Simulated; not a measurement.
**LaTl: response to strain**

Aim: deform LaTl (x and y strained by +2 %, z held) and compute stress, forces and field gradients with LAPW, PAW and all-electron datasets made for the crystal.

Method: DFT PBE, scalar-relativistic.

**1. The structure to begin with**

The structure is cubic, space group Pm-3m (No. 221). The conventional cell has a = 3.936 Å, b = 3.936 Å, c = 3.936 Å, α = 90.00°, β = 90.00°, γ = 90.00°. La (site symmetry m-3m) is surrounded by 8 Tl at 3.41 Å. Tl (site symmetry m-3m) is surrounded by 8 La at 3.41 Å.

Structure file:

```
CELL_PARAMETERS angstrom
3.93600 0.00000 0.00000
0.00000 3.93600 0.00000
0.00000 0.00000 3.93600
ATOMIC_POSITIONS crystal
La 0.00000 0.00000 0.00000
Tl 0.50000 0.50000 0.50000
```

Atoms are numbered in the order of the input: La1, Tl2.

**2. After the deformation**

Space group Pm-3m before, P4/mmm after.

**3. Full-potential LAPW**

Contents of input.yaml:

```yaml
crystal:
  lattice:
    - [4.01472, 0.0, 0.0]
    - [0.0, 4.01472, 0.0]
    - [0.0, 0.0, 3.936]
  atoms:
    - { symbol: La, position: [0.0, 0.0, 0.0] }
    - { symbol: Tl, position: [0.5, 0.5, 0.5] }
kpoints:
  mp_grid: { grid: [8, 8, 8] }
scf:
  occupations: { method: fermi_dirac, width: 0.05 }
hamiltonian:
  xc: pbe
  pseudopotentials: { kind: all_electron, lapw: { basis_error: 0.001 } }
output:
  forces: true
  stress: true
  eigenvalues: true
```

Output, cut to the lines that bear on the results:

```text
LAPW: plane waves up to 6.257 Å⁻¹, error target 1.0e-3 eV per atom; small_component_spin mean_spin; La in spheres of 1.671 Å, 29 of its electrons in bands, Dirac shells []; Tl in spheres of 1.783 Å, 35 of its electrons in bands, Dirac shells []
[...]
Pseudopotentials: kind: all_electron
Pseudopotential: La, LAPW, valence charge 29, Koelling and Harmon's equation, gaussian nucleus
Pseudopotential: Tl, LAPW, valence charge 35, Koelling and Harmon's equation, gaussian nucleus
Functional definition: PBE
[...]
Crystal: 2 atoms, lattice volume = 63.440 Å³
Basis set: ecut = 149.16203690711907 eV, 251 PW (Γ), exchange–correlation at level 2
Bands: 39, of which v1, the nominal top of the filled ones, is band 32 counted from 1 (31 counted from 0)
Symmetry: 16 space group operations
Space group: P4/mmm (ITA 123), of the structure as read, at distance tolerance 4.0e-5 Å
k-points: 75 of 512
[...]
SCF iter   1: F=—  HF=-781885.413611 eV  |F-HF|=—  |Δ(HF+E_count)|=         —  Δρ=5.18e-3  dr2=2.01e-2  ethr=3.12e-5  ⟨swp⟩=3.1  Hψ=19177  notcnv=0
[...]
SCF iter  10: F=-781885.276860 eV  HF=-781885.276860 eV  |F-HF|=2.10e-9  |Δ(HF+E_count)|=   1.56e-8  Δρ=4.63e-6  dr2=1.88e-8  ethr=6.49e-10  ⟨swp⟩=2.9  Hψ=9428  notcnv=0
[...]
SCF converged after 10 iterations
Free energy (F): -781885.276860 eV
[...]
E sigma→0 (E₀):  -781885.270104 eV
Entropy (-TS):   -0.013513 eV (-6.756 meV/atom)
Fermi energy:    15.395671 eV
[...]
--- Forces (eV/Å), atoms counted from 1 ---
  atom   1  La    -0.00000000    -0.00000000     0.00000000
  atom   2  Tl     0.00000000     0.00000000     0.00000000
[...]
--- Stress (GPa, compression-positive) ---
        0.062997       0.000000       0.000000
        0.000000       0.062997       0.000000
        0.000000       0.000000       0.355373
  P = ⅓ Tr σ = 0.1605 GPa (1.605 kbar)
--- Band table (eV; the first three rows and the last of 75) ---
[...]
```

It took 8.6 s on 1 thread, shared host.

Read from it: pressure 0.16 GPa; no gap.

**4. PAW on the default files**

Edit input.yaml of step 3 so:

```diff
@@ -14,3 +14,3 @@
   xc: pbe
-  pseudopotentials: { kind: all_electron, lapw: { basis_error: 0.001 } }
+  pseudopotentials: { kind: paw }
 output:
@@ -19 +19,2 @@
   eigenvalues: true
+  efg: { contact_densities: true }
```

Output, cut to the lines that bear on the results:

```text
La, Tl: output.efg is read without spin–orbit coupling, which moves field gradients at and beside such atoms by some per cent and up to a factor of two; PAW files take it under magnetization.noncollinear and magnetization.spin_orbit
[...]
Pseudopotentials: kind: paw
Pseudopotential: La, paw, valence charge 11, recommended cutoff 420 eV (normal)
Pseudopotential: Tl, paw, valence charge 13, recommended cutoff 420 eV (normal)
[... 1 set-up line as earlier in the session ...]
[...]
Crystal: 2 atoms, lattice volume = 63.440 Å³
Basis set: ecut = 420 eV, 1237 PW (Γ), exchange–correlation on 54×54×54 points (8 copies of the dense FFT grid, shifted against one another)
Bands: 16, of which v1, the nominal top of the filled ones, is band 12 counted from 1 (11 counted from 0)
[... 2 set-up lines as earlier in the session ...]
k-points: 75 of 512
[...]
--- Forces (eV/Å), atoms counted from 1 ---
  atom   1  La     0.00000000     0.00000000     0.00000000
  atom   2  Tl     0.00000000    -0.00000000     0.00000000
[...]
--- Stress (GPa, compression-positive) ---
        0.044428       0.000000       0.000000
        0.000000       0.044428       0.000000
        0.000000       0.000000       0.336873
  P = ⅓ Tr σ = 0.1419 GPa (1.419 kbar)
--- PAW observables at the nuclei: V_zz in 10²¹ V/m², potentials from the cell's mean, atoms counted from 1 ---
  atom   1  La V_zz =    +0.676247   η = 0.0000   by run symmetry: allowed
            electrostatic potential = -9877.052517 V   contact ρ = 2247080.280298 e/Å³
  atom   2  Tl V_zz =    +1.144087   η = 0.0000   by run symmetry: allowed
            electrostatic potential = -17135.620821 V   contact ρ = 15283504.739122 e/Å³
--- Band table (eV; the first three rows and the last of 75) ---
  k-point 0: bands = ["-21.8039", "-5.3163", "-5.3163", "-5.2738", "-0.1316", "-0.1201", "-0.0062", "0.0035", "0.0035", "3.4070", "10.9965", "11.0120", "12.5302", "12.5302", "12.6002", "12.7864"]
[...]
```

Run time: 2.7 s. Hardware: 1 thread, shared host.

In short: pressure 0.14 GPa; no gap; Vzz La1 0.68 (η = 0.00), Tl2 1.14 (η = 0.00) (10²¹ V/m²).

**5. All-electron PAW on datasets made for the crystal**

Edit input.yaml of step 4 so:

```diff
@@ -14,3 +14,3 @@
   xc: pbe
-  pseudopotentials: { kind: paw }
+  pseudopotentials: { kind: all_electron, datasets: crystal }
 output:
```

Output, cut to the lines that bear on the results:

```text
[...]
La, Tl: output.efg is read without spin–orbit coupling, which moves field gradients at and beside such atoms by some per cent and up to a factor of two; PAW files take it under magnetization.noncollinear and magnetization.spin_orbit
[...]
[... 1 set-up line as earlier in the session ...]
Pseudopotential: La, paw, valence charge 11, recommended cutoff 260 eV (normal), Koelling and Harmon's equation, gaussian nucleus
Pseudopotential: Tl, paw, valence charge 13, recommended cutoff 260 eV (normal), Koelling and Harmon's equation, gaussian nucleus
[... 1 set-up line as earlier in the session ...]
[...]
Crystal: 2 atoms, lattice volume = 63.440 Å³
Basis set: ecut = 260 eV, 611 PW (Γ), exchange–correlation on 48×48×48 points (8 copies of the dense FFT grid, shifted against one another)
Bands: 16, of which v1, the nominal top of the filled ones, is band 12 counted from 1 (11 counted from 0)
[...]
--- Forces (eV/Å), atoms counted from 1 ---
  atom   1  La    -0.00000000     0.00000000     0.00000000
  atom   2  Tl     0.00000000    -0.00000000     0.00000000
[...]
--- Stress (GPa, compression-positive) ---
        0.063221       0.000000       0.000000
        0.000000       0.063221       0.000000
        0.000000       0.000000       0.355358
  P = ⅓ Tr σ = 0.1606 GPa (1.606 kbar)
--- PAW observables at the nuclei: V_zz in 10²¹ V/m², potentials from the cell's mean, atoms counted from 1 ---
  atom   1  La V_zz =    +0.671959   η = 0.0000   by run symmetry: allowed
            electrostatic potential = -9877.225254 V   contact ρ = 2246652.829177 e/Å³
  atom   2  Tl V_zz =    +1.138264   η = 0.0000   by run symmetry: allowed
            electrostatic potential = -17135.687059 V   contact ρ = 15273568.442458 e/Å³
--- Band table (eV; the first three rows and the last of 75) ---
  k-point 0: bands = ["-17.6799", "-1.1942", "-1.1942", "-1.1517", "3.9968", "4.0082", "4.1228", "4.1325", "4.1325", "7.5284", "15.1175", "15.1331", "16.6678", "16.6678", "16.7388"]
[...]
```

It took 5.1 s on 1 thread, shared host.

In short: pressure 0.16 GPa; no gap; Vzz La1 0.67 (η = 0.00), Tl2 1.14 (η = 0.00) (10²¹ V/m²).

**6. Stress and forces compared**

Stress (GPa, compression positive):

```tsv
method	xx	yy	zz	yz	xz	xy
LAPW	0.06	0.06	0.36	0.00	0.00	0.00
PAW	0.04	0.04	0.34	0.00	0.00	0.00
crystal datasets	0.06	0.06	0.36	0.00	0.00	0.00
```

| method | pressure (GPa) | Vzz La1 (10²¹ V/m²) | Vzz Tl2 (10²¹ V/m²) | SCF cycles, all passes | time |
| --- | --- | --- | --- | --- | --- |
| LAPW | 0.16 | – | – | 10 | 8.6 s |
| PAW | 0.14 | 0.68 | 1.14 | 6 | 2.7 s |
| crystal datasets | 0.16 | 0.67 | 1.14 | 9 | 5.1 s |

**7. Results**

| quantity | value |
| --- | --- |
| pressure | LAPW 0.16, PAW 0.14, crystal datasets 0.16 GPa |
| largest shear or deviatoric stress (LAPW) | 0.19 GPa |

What this shows: The largest part of the stress beyond the pressure is 0.19 GPa in size, in the zz component; the atoms are carried along and not relaxed. No run of the undeformed cell stands beside it, so the pressure holds what the given cell had before the change. PAW: stress within 0.02 GPa of LAPW. Crystal datasets: stress within 0.01 GPa of LAPW. Spin-orbit coupling is left out, though the cell holds Tl; in elements this heavy it can shift bands and gaps by tenths of an eV.
